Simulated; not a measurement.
# TiI3: what a guessed cell relaxes into

Aim: relax a trial structure of TiI3 and see where it ends.

Method: DFT PBE, scalar-relativistic, plane waves, PAW.

### 1 Starting point

The structure is cubic, space group Fm-3m (No. 225). Conventional cell: a = 8.695 Å, b = 8.695 Å, c = 8.695 Å, α = 90.00°, β = 90.00°, γ = 90.00°. Around Ti (site symmetry m-3m) lie 8 I at 3.77 Å. I (site symmetry -43m) has 4 Ti at 3.77 Å and 4 I at 3.77 Å as nearest neighbours. I (site symmetry m-3m) has 8 I at 3.77 Å as nearest neighbours.

Structure file:

```
CELL_PARAMETERS angstrom
0.00000 4.34753 4.34753
4.34753 0.00000 4.34753
4.34753 4.34753 0.00000
ATOMIC_POSITIONS crystal
Ti 0.00000 0.00000 0.00000
I 0.25000 0.25000 0.25000
I 0.75000 0.75000 0.75000
I 0.50000 0.50000 0.50000
```

A structure generator made this guess: species swapped into a database cell of Nb3Ru (Fm-3m, No. 225), with I on the Nb sites and Ti on the Ru sites. The dimensions are guesses.

### 2 A first look at the guess

Contents of input.yaml:

```yaml
crystal:
  lattice:
    - [0.0, 4.34752916, 4.34752916]
    - [4.34752916, 0.0, 4.34752916]
    - [4.34752916, 4.34752916, 0.0]
  atoms:
    - { symbol: Ti, position: [0.0, 0.0, 0.0], spin: 1.0 }
    - { symbol: I, position: [0.25, 0.25, 0.25] }
    - { symbol: I, position: [0.75, 0.75, 0.75] }
    - { symbol: I, position: [0.5, 0.5, 0.5] }
basis:
  ecutwfc: 420
kpoints:
  mp_grid: { grid: [4, 4, 4] }
hamiltonian:
  xc: pbe
scf:
  occupations: { method: gaussian, width: 0.1 }
  lower_state_search: "off"
output:
  forces: true
  stress: true
  eigenvalues: true
  populations: true
magnetization:
  spin_polarized: true
```

The run is started by

```bash
dft run input.yaml --threads 1 --pin off --max-ram 2048MiB --backend cpu --events-out ev --progress --plain --runs-dir out
```

Output (excerpt; [...] marks lines left out):

```text
Warning: RAYON_NUM_THREADS=1 ignored (pool sized by the plan → 1); use --threads N
[...]
Pseudopotentials: kind: paw
Pseudopotential: Ti, paw, valence charge 12, recommended cutoff 420 eV (normal), Ti.paw
Pseudopotential: I, paw, valence charge 17, recommended cutoff 420 eV (normal), I.paw
Functional definition: PBE
[...]
Crystal: 4 atoms, lattice volume = 164.345 Å³
Basis set: ecut = 420 eV, 3215 PW (Γ), exchange–correlation on 90×90×90 points (8 copies of the dense FFT grid, shifted against one another)
Bands: 39, of which v1, the nominal top of the filled ones, is band 32 counted from 1 (31 counted from 0)
Symmetry: 48 space group operations
Space group: Fm-3m (ITA 225), of the structure as read, at distance tolerance 5.5e-5 Å
Magnetic group: BNS 225.116 (UNI 1618), of the structure as read, at distance tolerance 5.5e-5 Å
k-points: 8 of 64
[...]
Starting moments: Σ|m| = 1 μB on 1 of 4 sites
[...]
SCF iter   1: F=—  HF=-25042.594006 eV  |F-HF|=—  |Δ(HF+E_count)|=         —  Δρ=1.36e-1 (↑1.36e-1 ↓1.20e-1)  dr2=2.42e2  dr2_m=1.23e-1  M=1.351 μB ∫|m|=1.448 μB  β_m=1.00  ethr=3.10e-3  ⟨swp⟩=7.8  Hψ=2560  notcnv=0
[...]
spin=Collinear: Kerker preconditioning applied to the charge; magnetization (m = ρ↑ − ρ↓) channel mixes plain (no charge-response kernel on spin).
[...]
spin-set hold released at iteration 9 (site moments contracting): the magnetisation degrees of freedom join the quasi-Newton model from the next iteration; the mixer history was flushed
[...]
SCF iter  24: F=-25036.599966 eV  HF=-25036.599966 eV  |F-HF|=1.81e-9  |Δ(HF+E_count)|=   1.01e-8  Δρ=1.63e-6 (↑1.63e-6 ↓7.40e-7)  dr2=9.76e-9  dr2_m=1.33e-9  M=1.010 μB ∫|m|=3.141 μB  ethr=1.59e-10  ⟨swp⟩=3.2  Hψ=1703  notcnv=0
[...]
SCF converged after 24 iterations
Magnetization: 1.0105 μB (32.0052 up, 30.9948 down)
Absolute magnetization: 3.1428 μB (∫|ρ↑−ρ↓|, with the PAW one-centre terms)
Spin contamination: 0.7880 ħ² per cell (⟨S²⟩ above its minimum at these occupations)
Per-site moments (μB) at R_I (Å): [(1.9429396543977113, 1.5530916622046187), (-0.24192578885175145, 1.5530916622046187), (-0.24192578885175126, 1.5530916622046185), (-0.520638223588734, 1.5530916622046185)]
Free energy (F): -25036.599966 eV
[...]
E sigma→0 (E₀):  -25036.581405 eV
Entropy (-TS):   -0.037122 eV (-9.281 meV/atom)
Fermi energy:    4.973125 eV
[...]
--- Forces (eV/Å), atoms counted from 1 ---
  atom   1  Ti    -0.00000000     0.00000000    -0.00000000
  atom   2  I      0.00000000     0.00000000    -0.00000000
  atom   3  I      0.00000000     0.00000000     0.00000000
  atom   4  I      0.00000000    -0.00000000    -0.00000000
[...]
--- Stress (GPa, compression-positive) ---
       -4.504934      -0.000000       0.000000
       -0.000000      -4.504934       0.000000
        0.000000       0.000000      -4.504934
  P = ⅓ Tr σ = -4.5049 GPa (-45.049 kbar)
--- Band table (eV; the first three rows and the last of 16) ---
[...]
--- Löwdin populations: 4 sites ---
  site symbol       q [e]    m [muB]
     0     Ti     11.0263     2.1091
     1      I     17.2874    -0.2679
     2      I     17.2874    -0.2679
     3      I     17.2259    -0.5796
  spilling = 0.002745 (of n_electrons = 63.000000)
```

Run time: 15 s. Hardware: 1 thread of Arm Neoverse V1, shared host; peak memory 0.48 GiB.

By site:

| atom | moment in the atom's sphere (μB) | Löwdin electrons |
| --- | --- | --- |
| Ti1 | 1.94 | 11.03 |
| I2 | -0.24 | 17.29 |
| I3 | -0.24 | 17.29 |
| I4 | -0.52 | 17.23 |

The Löwdin counts miss 0.17 of the 63 electrons, which the atomic orbitals do not span, so they are no charges.

The probe gives pressure -4.5 GPa, largest force 0.00 eV/Å, gap on this mesh none (metal). A cheap, loose relaxation comes first.

### 3 Rough relaxation on the coarse mesh

Edit input.yaml of step 2 so:

```diff
@@ -26 +26,6 @@
   spin_polarized: true
+relax:
+  adjacent_minimum: "off"
+  f_tol: 0.04
+  max_steps: 70
+  cell: { stress_tol: 0.4 }
```

The run is started by

```bash
dft run input.yaml --threads 1 --pin off --max-ram 2048MiB --backend cpu --events-out ev --progress --plain --runs-dir out
```

Output:

```text
Warning: RAYON_NUM_THREADS=1 ignored (pool sized by the plan → 1); use --threads N
Engine: dft, aarch64-unknown-linux-gnu
[... 4 set-up lines as earlier in the session ...]
  parameter kappa = 0.804
  parameter beta = 0.06672455060314922
  exchange = pbe_x(kappa = kappa, mu = beta*pi^2/3)
  correlation = pbe_c(beta = beta)
Crystal: 4 atoms, lattice volume = 164.345 Å³
Basis set: ecut = 420 eV, 3215 PW (Γ), exchange–correlation on 90×90×90 points (8 copies of the dense FFT grid, shifted against one another)
Bands: 39, of which v1, the nominal top of the filled ones, is band 32 counted from 1 (31 counted from 0)
[... 2 set-up lines as earlier in the session ...]
Magnetic group: BNS 225.116 (UNI 1618), of the structure as read, at distance tolerance 5.5e-5 Å
k-points: 8 of 64
Non-local potential: Ti, projectors of the file, l = 0: 3, l = 1: 2, l = 2: 3, l = 3: 1
Non-local potential: I, projectors of the file, l = 0: 2, l = 1: 2, l = 2: 2, l = 3: 2
PAW form: soft (Blöchl's): semilocal exchange-correlation on the pseudo side does not see the compensation charge
PAW one-centre angular grid: Ti, 590 points (default); XC on 64 Gauss nodes
PAW one-centre angular grid: I, 590 points (default); XC on 64 Gauss nodes
Initial density: superposition of atomic densities (chi_scale 0.1, normalization cell, long waves kept (reshape's long-wave potential 0.00 eV rms))
Starting moments: Σ|m| = 1 μB on 1 of 4 sites
Initial wavefunctions: pseudopotential atomic-orbital guess
Functional: x = pbe(κ = 0.804, μ = 0.2195149727645171), c = pbe(β = 0.06672455060314922)
SCF iter   1: F=—  HF=-25042.594006 eV  |F-HF|=—  |Δ(HF+E_count)|=         —  Δρ=1.36e-1 (↑1.36e-1 ↓1.20e-1)  dr2=2.42e2  dr2_m=1.23e-1  M=1.351 μB ∫|m|=1.448 μB  β_m=1.00  ethr=3.10e-3  ⟨swp⟩=7.8  Hψ=2560  notcnv=0
preconditioner: auto → Kerker (q_TF=auto, 2.325 Å⁻¹)  [metal: Δε(μ)=0.073 eV  Ē_g=5.520 eV  σ=0.100 eV  W_gap=0.39  n_scr=26 (ndim 8)  ℏωp=14.5 eV  f_vac=0.000  D(μ)=9.72/eV (n_scr^D=112)]
spin=Collinear: Kerker preconditioning applied to the charge; magnetization (m = ρ↑ − ρ↓) channel mixes plain (no charge-response kernel on spin).
SCF iter   2: F=—  HF=-25046.634183 eV  |F-HF|=—  |Δ(HF+E_count)|=    4.04e0  Δρ=8.41e-2 (↑8.41e-2 ↓4.38e-2)  dr2=4.32e1  dr2_m=6.56e-1  M=0.478 μB ∫|m|=0.479 μB  β_m=0.30  ethr=3.10e-3  ⟨swp⟩=6.9  Hψ=2027  notcnv=0  defer=20
SCF iter   3: F=—  HF=-25040.542916 eV  |F-HF|=—  |Δ(HF+E_count)|=    6.09e0  Δρ=6.18e-2 (↑6.18e-2 ↓3.61e-2)  dr2=2.95e1  dr2_m=2.69e-1  M=0.645 μB ∫|m|=0.646 μB  β_m=0.30  ethr=3.10e-3  ⟨swp⟩=4.8  Hψ=1520  notcnv=0  defer=31
SCF iter   4: F=—  HF=-25036.402979 eV  |F-HF|=—  |Δ(HF+E_count)|=    4.14e0  Δρ=2.19e-2 (↑9.24e-3 ↓2.19e-2)  dr2=3.42e0  dr2_m=1.36e-1  M=1.000 μB ∫|m|=1.287 μB  β_m=1.00  ethr=3.10e-3  ⟨swp⟩=4.6  Hψ=1490  notcnv=0  defer=21
SCF iter   5: F=—  HF=-25036.816885 eV  |F-HF|=—  |Δ(HF+E_count)|=   4.14e-1  Δρ=2.07e-2 (↑2.07e-2 ↓1.83e-2)  dr2=5.65e0  dr2_m=1.07e-2  M=1.000 μB ∫|m|=1.312 μB  β_m=0.30  ethr=3.10e-3  ⟨swp⟩=2.9  Hψ=837  notcnv=0  defer=15
SCF iter   6: F=—  HF=-25036.408504 eV  |F-HF|=—  |Δ(HF+E_count)|=   4.08e-1  Δρ=1.48e-2 (↑4.88e-3 ↓1.48e-2)  dr2=8.22e-1  dr2_m=5.38e-2  M=1.025 μB ∫|m|=1.861 μB  β_m=1.00  ethr=3.10e-3  ⟨swp⟩=2.3  Hψ=760  notcnv=0  defer=16
SCF iter   7: F=—  HF=-25037.796959 eV  |F-HF|=—  |Δ(HF+E_count)|=    1.39e0  Δρ=9.90e-2 (↑9.90e-2 ↓1.83e-2)  dr2=5.10e1  dr2_m=2.88e0  M=2.765 μB ∫|m|=4.389 μB  β_m=1.00  ethr=1.30e-3  ⟨swp⟩=3.4  Hψ=1137  notcnv=0  defer=20
SCF iter   8: F=—  HF=-25036.796605 eV  |F-HF|=—  |Δ(HF+E_count)|=    1.00e0  Δρ=5.04e-2 (↑5.04e-2 ↓2.45e-2)  dr2=2.16e1  dr2_m=2.67e-1  M=2.175 μB ∫|m|=5.213 μB  β_m=1.00  ethr=1.30e-3  ⟨swp⟩=2.7  Hψ=850  notcnv=0  defer=19
SCF iter   9: F=—  HF=-25036.723734 eV  |F-HF|=—  |Δ(HF+E_count)|=   7.29e-2  Δρ=3.50e-2 (↑3.50e-2 ↓2.54e-2)  dr2=1.44e1  dr2_m=4.70e-2  M=1.490 μB ∫|m|=5.562 μB  β_m=0.30  ethr=1.30e-3  ⟨swp⟩=2.3  Hψ=745  notcnv=0  defer=17
Mixer restart at iter 9: flushing history
spin-set hold released at iteration 9 (site moments contracting): the magnetisation degrees of freedom join the quasi-Newton model from the next iteration; the mixer history was flushed
SCF iter  10: F=—  HF=-25037.143063 eV  |F-HF|=—  |Δ(HF+E_count)|=   4.19e-1  Δρ=6.83e-2 (↑6.83e-2 ↓1.70e-2)  dr2=9.13e0  dr2_m=2.71e0  M=1.000 μB ∫|m|=1.760 μB  β_m=0.19  ethr=1.30e-3  ⟨swp⟩=4.2  Hψ=1378  notcnv=0  defer=17
SCF iter  11: F=—  HF=-25036.593658 eV  |F-HF|=—  |Δ(HF+E_count)|=   5.49e-1  Δρ=5.07e-2 (↑5.07e-2 ↓1.59e-2)  dr2=4.36e0  dr2_m=1.66e0  M=1.000 μB ∫|m|=2.195 μB  β_m=0.09  ethr=1.30e-3  ⟨swp⟩=3.3  Hψ=1008  notcnv=0  defer=20
SCF iter  12: F=—  HF=-25036.428344 eV  |F-HF|=—  |Δ(HF+E_count)|=   1.65e-1  Δρ=1.70e-2 (↑6.44e-3 ↓1.70e-2)  dr2=9.87e-1  dr2_m=1.68e-1  M=1.009 μB ∫|m|=4.141 μB  β_m=0.35  ethr=1.30e-3  ⟨swp⟩=3.8  Hψ=944  notcnv=0  defer=21
SCF iter  13: F=—  HF=-25036.633058 eV  |F-HF|=—  |Δ(HF+E_count)|=   2.05e-1  Δρ=1.16e-2 (↑1.16e-2 ↓8.56e-3)  dr2=1.73e0  dr2_m=4.99e-3  M=1.005 μB ∫|m|=4.217 μB  β_m=0.48  ethr=1.30e-3  ⟨swp⟩=2.2  Hψ=806  notcnv=0  defer=18
SCF iter  14: F=—  HF=-25036.688900 eV  |F-HF|=—  |Δ(HF+E_count)|=   5.58e-2  Δρ=1.93e-2 (↑1.93e-2 ↓3.24e-3)  dr2=1.85e0  dr2_m=1.12e-1  M=1.020 μB ∫|m|=4.017 μB  β_m=0.46  ethr=1.30e-3  ⟨swp⟩=2.1  Hψ=679  notcnv=0  defer=18
SCF iter  15: F=—  HF=-25036.602810 eV  |F-HF|=—  |Δ(HF+E_count)|=   8.61e-2  Δρ=4.62e-3 (↑4.62e-3 ↓1.10e-3)  dr2=6.67e-2  dr2_m=1.12e-2  M=1.010 μB ∫|m|=3.312 μB  β_m=0.50  ethr=1.30e-3  ⟨swp⟩=2.0  Hψ=680  notcnv=0  defer=18
SCF iter  16: F=—  HF=-25036.600178 eV  |F-HF|=—  |Δ(HF+E_count)|=   2.63e-3  Δρ=2.00e-3 (↑2.00e-3 ↓5.16e-4)  dr2=2.08e-2  dr2_m=1.02e-3  M=1.009 μB ∫|m|=3.052 μB  β_m=0.65  ethr=1.06e-4  ⟨swp⟩=1.6  Hψ=691  notcnv=0  defer=18
SCF iter  17: F=—  HF=-25036.599871 eV  |F-HF|=—  |Δ(HF+E_count)|=   3.07e-4  Δρ=1.38e-3 (↑1.38e-3 ↓1.13e-4)  dr2=5.94e-3  dr2_m=7.66e-4  M=1.013 μB ∫|m|=3.188 μB  β_m=0.61  ethr=3.30e-5  ⟨swp⟩=1.8  Hψ=652  notcnv=0  defer=18
SCF iter  18: F=—  HF=-25036.599818 eV  |F-HF|=—  |Δ(HF+E_count)|=   5.29e-5  Δρ=9.75e-4 (↑9.75e-4 ↓6.89e-5)  dr2=2.76e-3  dr2_m=3.79e-4  M=1.012 μB ∫|m|=3.172 μB  β_m=0.80  ethr=9.44e-6  ⟨swp⟩=1.4  Hψ=610  notcnv=0  defer=18
SCF iter  19: F=—  HF=-25036.599871 eV  |F-HF|=—  |Δ(HF+E_count)|=   5.28e-5  Δρ=7.02e-4 (↑7.02e-4 ↓2.63e-5)  dr2=1.41e-3  dr2_m=1.91e-4  M=1.012 μB ∫|m|=3.162 μB  β_m=0.59  ethr=4.39e-6  ⟨swp⟩=1.1  Hψ=600  notcnv=0  defer=18
SCF iter  20: F=—  HF=-25036.599910 eV  |F-HF|=—  |Δ(HF+E_count)|=   3.92e-5  Δρ=2.85e-4 (↑2.85e-4 ↓1.77e-5)  dr2=2.07e-4  dr2_m=3.15e-5  M=1.011 μB ∫|m|=3.148 μB  β_m=0.80  ethr=2.24e-6  ⟨swp⟩=1.0  Hψ=596  notcnv=0  defer=18
SCF iter  21: F=—  HF=-25036.599925 eV  |F-HF|=—  |Δ(HF+E_count)|=   1.50e-5  Δρ=3.18e-5 (↑3.18e-5 ↓9.61e-6)  dr2=1.19e-6  dr2_m=3.26e-7  M=1.011 μB ∫|m|=3.141 μB  β_m=0.87  ethr=3.29e-7  ⟨swp⟩=1.5  Hψ=626  notcnv=0  defer=18
SCF iter  22: F=—  HF=-25036.599966 eV  |F-HF|=—  |Δ(HF+E_count)|=   4.07e-5  Δρ=4.51e-6 (↑4.51e-6 ↓3.07e-6)  dr2=1.45e-7  dr2_m=4.13e-9  M=1.010 μB ∫|m|=3.141 μB  β_m=0.86  ethr=1.88e-9  ⟨swp⟩=2.4  Hψ=1147  notcnv=0  defer=18
SCF iter  23: F=—  HF=-25036.599966 eV  |F-HF|=—  |Δ(HF+E_count)|=   3.17e-8  Δρ=5.62e-6 (↑5.62e-6 ↓1.22e-6)  dr2=1.23e-7  dr2_m=1.22e-8  M=1.010 μB ∫|m|=3.141 μB  β_m=0.93  ethr=1.59e-10  ⟨swp⟩=12.1  Hψ=2957  notcnv=0
iter 24 did not close the SCF: its close was put off until two iterations running show no level that it waits for move by more than its bar (scf_convergence_deferred on its scf_iter line)
SCF iter  24: F=-25036.599966 eV  HF=-25036.599966 eV  |F-HF|=1.65e-9  |Δ(HF+E_count)|=   9.91e-9  Δρ=1.60e-6 (↑1.60e-6 ↓7.33e-7)  dr2=9.43e-9  dr2_m=1.30e-9  M=1.010 μB ∫|m|=3.141 μB  β_m=0.97  ethr=1.59e-10  ⟨swp⟩=2.3  Hψ=1806  notcnv=0
SCF iter  25: F=-25036.599966 eV  HF=-25036.599966 eV  |F-HF|=6.21e-9  |Δ(HF+E_count)|=   4.14e-9  Δρ=1.42e-6 (↑1.42e-6 ↓2.36e-7)  dr2=7.95e-9  dr2_m=7.64e-10  M=1.010 μB ∫|m|=3.141 μB  ethr=1.50e-11  ⟨swp⟩=1.9  Hψ=1536  notcnv=0
SCF 1 converged in 25 iterations: F = -25036.599966 eV  dr2 = 7.95e-9
relax step   1: F+E_penalty+E_count = -25036.59996573 eV  Δ(F+E_penalty+E_count) = +0.000e0 eV  max|allowed force component| = 3.469e-18 eV/Å  Δτ_max = 0.0000 Å  P = -4.505 GPa  Ω = 164.345 Å³  (25 SCF iters, dr2 threshold 1.00e-7 eV, accepted)
[... 21 lines left out ...]
relax step   2: F+E_penalty+E_count = -25037.14155030 eV  Δ(F+E_penalty+E_count) = -5.416e-1 eV  max|allowed force component| = 8.095e-18 eV/Å  Δτ_max = 0.0000 Å  P = -3.754 GPa  Ω = 143.889 Å³  energy of the carried Pulay correction = +2.163e-3 eV  (12 SCF iters, dr2 threshold 4.00e-7 eV, accepted)
[... 16 lines left out ...]
relax step   3: F+E_penalty+E_count = -25037.48257333 eV  Δ(F+E_penalty+E_count) = -3.410e-1 eV  max|allowed force component| = 1.041e-17 eV/Å  Δτ_max = 0.0000 Å  P = -0.878 GPa  Ω = 122.994 Å³  energy of the carried Pulay correction = +4.691e-3 eV  (11 SCF iters, dr2 threshold 4.00e-7 eV, accepted)
[... 18 lines left out ...]
relax step   4: F+E_penalty+E_count = -25037.49029238 eV  Δ(F+E_penalty+E_count) = -7.719e-3 eV  max|allowed force component| = 1.070e-17 eV/Å  Δτ_max = 0.0000 Å  P = +0.507 GPa  Ω = 117.780 Å³  energy of the carried Pulay correction = +5.380e-3 eV  (11 SCF iters, dr2 threshold 4.00e-7 eV, accepted)
[... 12 lines left out ...]
relax step   5: F+E_penalty+E_count = -25037.49279244 eV  Δ(F+E_penalty+E_count) = -2.500e-3 eV  max|allowed force component| = 8.963e-18 eV/Å  Δτ_max = 0.0000 Å  P = +0.001 GPa  Ω = 119.528 Å³  energy of the carried Pulay correction = +5.146e-3 eV  (7 SCF iters, dr2 threshold 4.00e-7 eV, accepted)
[... 13 lines left out ...]
relax step   6: F+E_penalty+E_count = -25037.48891678 eV  Δ(F+E_penalty+E_count) = +3.876e-3 eV  max|allowed force component| = 8.674e-18 eV/Å  Δτ_max = 0.0000 Å  P = -0.015 GPa  Ω = 119.528 Å³  stress off target by 1.55e-2 GPa  SCF on the basis re-selected at this cell (its energy is not comparable with the rows above)  (7 SCF iters)
basis re-selected at this cell: Δ(F+E_penalty+E_count) = +3.876e-3 eV, ΔP = -0.017 GPa vs the last step (what re-selecting the basis moved, of the pressure what is left beyond the Pulay correction that the steps carried, after the strain that the cell walked since its last selection, with what the two solves' SCF thresholds leave and, on support functions, any second-order correction that the steps lacked; it is no measure of the basis error at this ecutwfc). The dense FFT grid was sized anew with the basis: this SCF ran on 40×40×40 points, the steps before it on 45×45×45, so part of this shift can come from that change (see relax.cell in the input reference). This SCF's stress stands 1.55e-2 GPa from its target on what of the cell is left free (relax.cell.stress_tol is 4.00e-1 GPa) and its largest allowed force component is 8.67e-18 eV/Å (relax.f_tol is 4.00e-2 eV/Å): within both
SCF converged after 7 iterations
Magnetization: 1.0089 μB (32.0044 up, 30.9956 down)
Absolute magnetization: 2.2170 μB (∫|ρ↑−ρ↓|, with the PAW one-centre terms)
Spin contamination: 0.2900 ħ² per cell (⟨S²⟩ above its minimum at these occupations)
Per-site moments (μB) at R_I (Å): [(1.4615719895009196, 1.39669445902732), (-0.14525868182085527, 1.3966944590273205), (-0.14525868182085547, 1.39669445902732), (-0.2656243659897607, 1.3966944590273205)]
Free energy (F): -25037.488917 eV
Harris-Foulkes:  -25037.488917 eV  (|F-HF|=5.53e-10)
Internal energy: -25037.459160 eV  (E = F + TS)
E sigma→0 (E₀):  -25037.474039 eV
Entropy (-TS):   -0.029756 eV (-7.439 meV/atom)
Fermi energy:    9.368706 eV
--- Per-component energies (eV) ---
  E_band       = -1201.266691
  E_kinetic    = 835.077845
  E_local      = -5992.620236  (includes V_loc(G=0)·N_el)
  E_nonlocal   = -262.517494
  E_hartree    = 3069.852641
  E_xc         = -480.010136
  E_vxc        = -505.545713  (∫ρ·V_xc dr)
  E_paw        = -15493.828467  (= ΣΔE_a)
  E_vpaw       = -1415.366408  (= ΣTr[D̂ρ^β])
  E_aug_tail   = 0.000121  (compensation charges beyond the density's cutoff)
  E_ewald      = -6713.413435
  E_smearing   = -0.029756  (= −TS)
  E_closure    = 0.000000  (closes the sum)
  Σ components = -25037.488917   (vs F -25037.488917, Δ=0.00e0)
--- Forces (eV/Å), atoms counted from 1 ---
  atom   1  Ti     0.00000000    -0.00000000     0.00000000
  atom   2  I     -0.00000000    -0.00000000     0.00000000
  atom   3  I      0.00000000     0.00000000    -0.00000000
  atom   4  I      0.00000000     0.00000000    -0.00000000
  max |Σ_I F_I| component: 3.47e-18 eV/Å
--- Stress (GPa, compression-positive) ---
       -0.015459       0.000000       0.000000
        0.000000      -0.015459       0.000000
        0.000000       0.000000      -0.015459
  P = ⅓ Tr σ = -0.0155 GPa (-0.155 kbar)
--- Band table (eV; the first three rows and the last of 16) ---
  k-point 0 ↑: bands = ["-48.9379", "-35.8386", "-35.8386", "-35.8356", "-35.8356", "-35.8356", "-35.8355", "-35.8355", "-35.8348", "-35.8348", "-35.8348", "-35.2324", "-35.2324", "-35.2324", "-35.2299", "-35.2299", "-25.1808", "-25.1808", "-25.1808", "-4.6568", "-2.7533", "-1.7000", "5.5314", "5.5314", "5.5314", "6.1262", "6.1262", "6.1262", "8.3495", "8.3495", "8.3495", "8.8336", "8.8336", "10.2567", "10.2567", "10.2567", "10.6539", "14.1873", "14.1873"]
[... 3 lines left out ...]
--- Relaxed structure (5 steps of the walk, 5 accepted, 1 SCFs on fresh bases) ---
  F+E_penalty+E_count = -25037.48891678 eV   max|allowed force component| = 8.674e-18 eV/Å   (the final SCF, on the basis selected at the relaxed cell)
  cell:  # Å, volume = 119.5282 Å³
    - [-3.490329841786734e-33, 3.9097305304003984, 3.9097305304003984]
    - [3.9097305304003984, -2.7833469737159623e-33, 3.9097305304003984]
    - [3.9097305304003984, 3.9097305304003984, 2.4839938660365997e-34]
  atoms:
    - { symbol: Ti, position: [8.830176826630964e-34, -4.60039032438157e-34, -9.026294024335149e-34] }
    - { symbol: I, position: [0.25000000000000006, 0.25000000000000006, 0.25000000000000006] }
    - { symbol: I, position: [0.7500000000000001, 0.7500000000000001, 0.7500000000000001] }
    - { symbol: I, position: [0.5000000000000001, 0.5000000000000001, 0.5000000000000001] }
--- Löwdin populations: 4 sites ---
  site symbol       q [e]    m [muB]
     0     Ti     11.2044     1.6546
     1      I     17.1350    -0.1734
     2      I     17.1350    -0.1734
     3      I     17.2176    -0.3181
  spilling = 0.004888 (of n_electrons = 63.000000)
```

Wall time 53 s (1 thread of Arm Neoverse V1, shared host); peak memory 0.49 GiB.

The steps of the relaxation:

| step | energy from step 1 (eV/cell) | largest force component (eV/Å) | pressure (GPa) | volume (Å³) |
| --- | --- | --- | --- | --- |
| 1 | 0.0000 | 0.0000 | -4.50 | 164.35 |
| 2 | -0.5416 | 0.0000 | -3.75 | 143.89 |
| 3 | -0.8826 | 0.0000 | -0.88 | 122.99 |
| 4 | -0.8903 | 0.0000 | 0.51 | 117.78 |
| 5 | -0.8928 | 0.0000 | 0.00 | 119.53 |
| 6 | -0.8890 | 0.0000 | -0.02 | 119.53 |

Step 1 is the start. Step 6 repeats the geometry before it on a plane-wave basis chosen anew for that cell, so its energy need not be comparable with the rows above.

Lengths and angles in the start's conventional setting:

|  | before | after | change |
| --- | --- | --- | --- |
| a (Å) | 8.695 | 7.819 | -10.1 % |
| b (Å) | 8.695 | 7.819 | -10.1 % |
| c (Å) | 8.695 | 7.819 | -10.1 % |
| volume (Å³/atom) | 41.09 | 29.88 | -27.3 % |
| shortest distance (Å) | 3.765 | 3.386 | -10.1 % |
| space group (0.01 Å) | Fm-3m | Fm-3m | same |

The run keeps the 48 symmetry operations of the start, so it could not have lowered the symmetry.

Per atom:

| atom | moment in the atom's sphere (μB) | Löwdin electrons |
| --- | --- | --- |
| Ti1 | 1.46 | 11.20 |
| I2 | -0.15 | 17.14 |
| I3 | -0.15 | 17.14 |
| I4 | -0.27 | 17.22 |

The Löwdin counts miss 0.31 of the 63 electrons, which the atomic orbitals do not span, so they are no charges.

[end of part 1 of 2]
